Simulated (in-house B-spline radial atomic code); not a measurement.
# Kr: ionisation energy by several methods

Aim: the ionisation energy of Kr by several methods, each as the difference of two self-consistent energies (Kr and the next ion, [Ar] 3d10 4s2 4p5).

The numbers are computed with in-house B-spline radial atomic code version 1 (scalar-relativistic (X2C), several functionals, spin-polarised; spherical all-electron atom at the radial basis limit), except any that are marked as measured or tabulated.

### 1 The atom as given

| Item | Value |
| --- | --- |
| element | krypton (Z = 36) |
| charge | 0 |
| electrons | 36 |
| configuration | [Ar] 3d10 4s2 4p6 |
| nucleus | Fermi, rms radius 4.188 fm |

The outer shells:

[Ar] 3d10 4s2 4p6
```
[Ar] core
3d [↑↓][↑↓][↑↓][↑↓][↑↓]
4s [↑↓]
4p [↑↓][↑↓][↑↓]
```

Where spins are not typed, each open shell is filled with up spins first.

### 2 revTPSS

Settings, as recorded:

```ini
Z = 36
electrons = 36.0
configuration = [Ar] 3d10 4s2 4p6
hamiltonian = x2c
method = revtpss,revtpss
spin_polarised = True
nucleus = fermi
rms_radius = 4.1884
mass_number = 84
atomic_mass = 83.91149772708
speed_of_light = 137.035999084
```

### 3 BP86

Changes to the settings of step 2:

```diff
@@ -4,3 +4,3 @@
 hamiltonian = x2c
-method = revtpss,revtpss
+method = b88,p86
 spin_polarised = True
```

### 4 SCAN

Changes to the settings of step 3:

```diff
@@ -4,3 +4,3 @@
 hamiltonian = x2c
-method = b88,p86
+method = scan,scan
 spin_polarised = True
```

### 5 OLYP

Changes to the settings of step 4:

```diff
@@ -4,3 +4,3 @@
 hamiltonian = x2c
-method = scan,scan
+method = optx,lyp
 spin_polarised = True
```

### 6 AM05

Changes to the settings of step 5:

```diff
@@ -4,3 +4,3 @@
 hamiltonian = x2c
-method = optx,lyp
+method = am05
 spin_polarised = True
```

### 7 LDA (PW92)

Changes to the settings of step 6:

```diff
@@ -4,3 +4,3 @@
 hamiltonian = x2c
-method = am05
+method = lda,pw
 spin_polarised = True
```

Q: The tabulated ionisation energy is 13.9996 ± 2e-06 eV (measured; NIST Atomic Spectra Database). What does each method give, and which comes nearest?

The runs gave:

| method | rung | total energy (hartree) | ΔSCF (eV) | −ε highest (eV) | ΔSCF less tabulated (eV) |
| --- | --- | --- | --- | --- | --- |
| LDA (PW92) | LDA | -2786.2556 | 14.247 | 9.389 (4p up) | +0.247 |
| BP86 | GGA | -2790.4806 | 14.181 | 9.345 (4p up) | +0.182 |
| OLYP | GGA | -2790.9121 | 13.996 | 9.173 (4p up) | -0.003 |
| AM05 | GGA | -2786.4466 | 14.047 | 9.208 (4p up) | +0.048 |
| revTPSS | meta-GGA | -2789.3955 | 14.207 | 9.398 (4p up) | +0.207 |
| SCAN | meta-GGA | -2790.3522 | 14.430 | 9.653 (4p up) | +0.430 |

Against the tabulated ionisation energy, 13.9996 ± 2e-06 eV (measured; NIST Atomic Spectra Database), the best here is OLYP (-0.003 eV) and the worst SCAN (+0.430 eV, or 3.1 %). Mean absolute error by rung (exchange-only levels left out): LDA 0.25 eV, GGA 0.08 eV, meta-GGA 0.32 eV. Relativistic terms that these runs lack can be as large as the gaps between close methods, so the nearest may be so by luck. Spin-orbit coupling is left out. Open shells are averaged (over orientations, and over spins where the run is restricted), while tables refer to the lowest levels. For the semilocal functionals minus the highest level recovers only 66 to 67 % of their own ΔSCF value, a mark of self-interaction.

**Sources of the measured values.**

NIST Atomic Spectra Database reports: ionisation energy of Kr 13.9996 eV.

Timing: 6 timed runs behind this took 0.34 to 0.56 s of wall time each (median 0.39 s), on one thread (processor not recorded).
